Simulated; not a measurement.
Program: an electronic-structure code.

input.yaml

```yaml
accuracy: low
crystal:
  lattice:
    - [-6.766944, -3.822425, 0.0]
    - [6.766944, -3.822425, 0.0]
    - [-2.531166, 0.0, 6.988599]
  atoms:
    - { symbol: Na, position: [0.92507743, 0.78849264, 0.17344229] }
    - { symbol: Na, position: [0.04914869, 0.13928416, 0.79258498] }
    - { symbol: Mo, position: [0.13878734, 0.67236323, 0.72250078] }
    - { symbol: Mo, position: [0.89148457, 0.31952776, 0.35676237] }
    - { symbol: O, position: [0.10221727, 0.51176314, 0.87417027] }
    - { symbol: O, position: [0.73962667, 0.31845038, 0.22425156] }
    - { symbol: O, position: [1.05020469, 0.84494294, 0.92987355] }
    - { symbol: O, position: [0.0432286, 0.27881245, 0.13939985] }
    - { symbol: O, position: [0.19114995, 0.57490202, 0.3415594] }
    - { symbol: O, position: [0.86468732, 0.49966134, 0.60336939] }
    - { symbol: F, position: [1.11675811, 0.88036903, 0.57109008] }
    - { symbol: F, position: [-0.0124503, 0.15462523, 0.47736859] }
    - { symbol: Na, position: [0.37584935, 0.25672433, 0.36001521] }
    - { symbol: Na, position: [0.72938367, 0.65727851, 0.62249681] }
    - { symbol: Mo, position: [0.51137804, 0.16099866, 0.77963237] }
    - { symbol: Mo, position: [0.43789535, 0.7647665, 0.2507804] }
    - { symbol: O, position: [0.73913397, 0.30094445, 0.87550064] }
    - { symbol: O, position: [0.27388679, 0.83535983, 0.17593391] }
    - { symbol: O, position: [0.32446681, 0.18446141, 0.96033946] }
    - { symbol: O, position: [0.58120993, 0.6762758, 0.02399242] }
    - { symbol: O, position: [0.53523677, -0.00459322, 0.47898111] }
    - { symbol: O, position: [0.41499026, 0.83409044, 0.73563787] }
    - { symbol: F, position: [0.45824638, 0.29374617, 0.59579331] }
    - { symbol: F, position: [0.48292658, 0.6117216, 0.43931394] }
basis:
  ecutwfc: 420.0
kpoints:
  mp_grid: { grid: [3, 3, 3] }
hamiltonian:
  xc: pbe
scf:
  occupations: { method: fermi_dirac, width: 0.3 }
  lower_state_search: "off"
  convergence: { dr2_threshold: 0.01 }
  max_iter: 63
md:
  timestep: 1.5
  n_steps: 200
  ensemble: npt_langevin
  temperature: 2450.0
  initial_velocities: maxwell_boltzmann
  seed: 202170
  friction: 0.05
  pressure: 0.0
  fix_cell: [angles]
```

Run as:

```bash
$ dft run input.yaml --threads 4 --pin off --max-ram 10240MiB --backend cpu --events-out ev --progress --plain --runs-dir out
```

What happens?

The program refused the input.

```
Error: invalid value for `md.fix_cell`: [angles] moves the lengths of a cell of three orthogonal vectors, or of a hexagonal pair and its axis, to one part in 10,000 — type the conventional cell (crystal.reduce_to_primitive: false), its vectors to more digits where they are rounded, or move the angles too (md.fix_cell: [])
```

The PBE dynamics run behind this (24 atoms in its input) lasted 0.07 s of wall time on 4 threads of Intel Xeon Platinum 8488C (Sapphire Rapids), with a peak memory of 0.12 GiB. The host was shared, so the time is rough. The program was a development build.
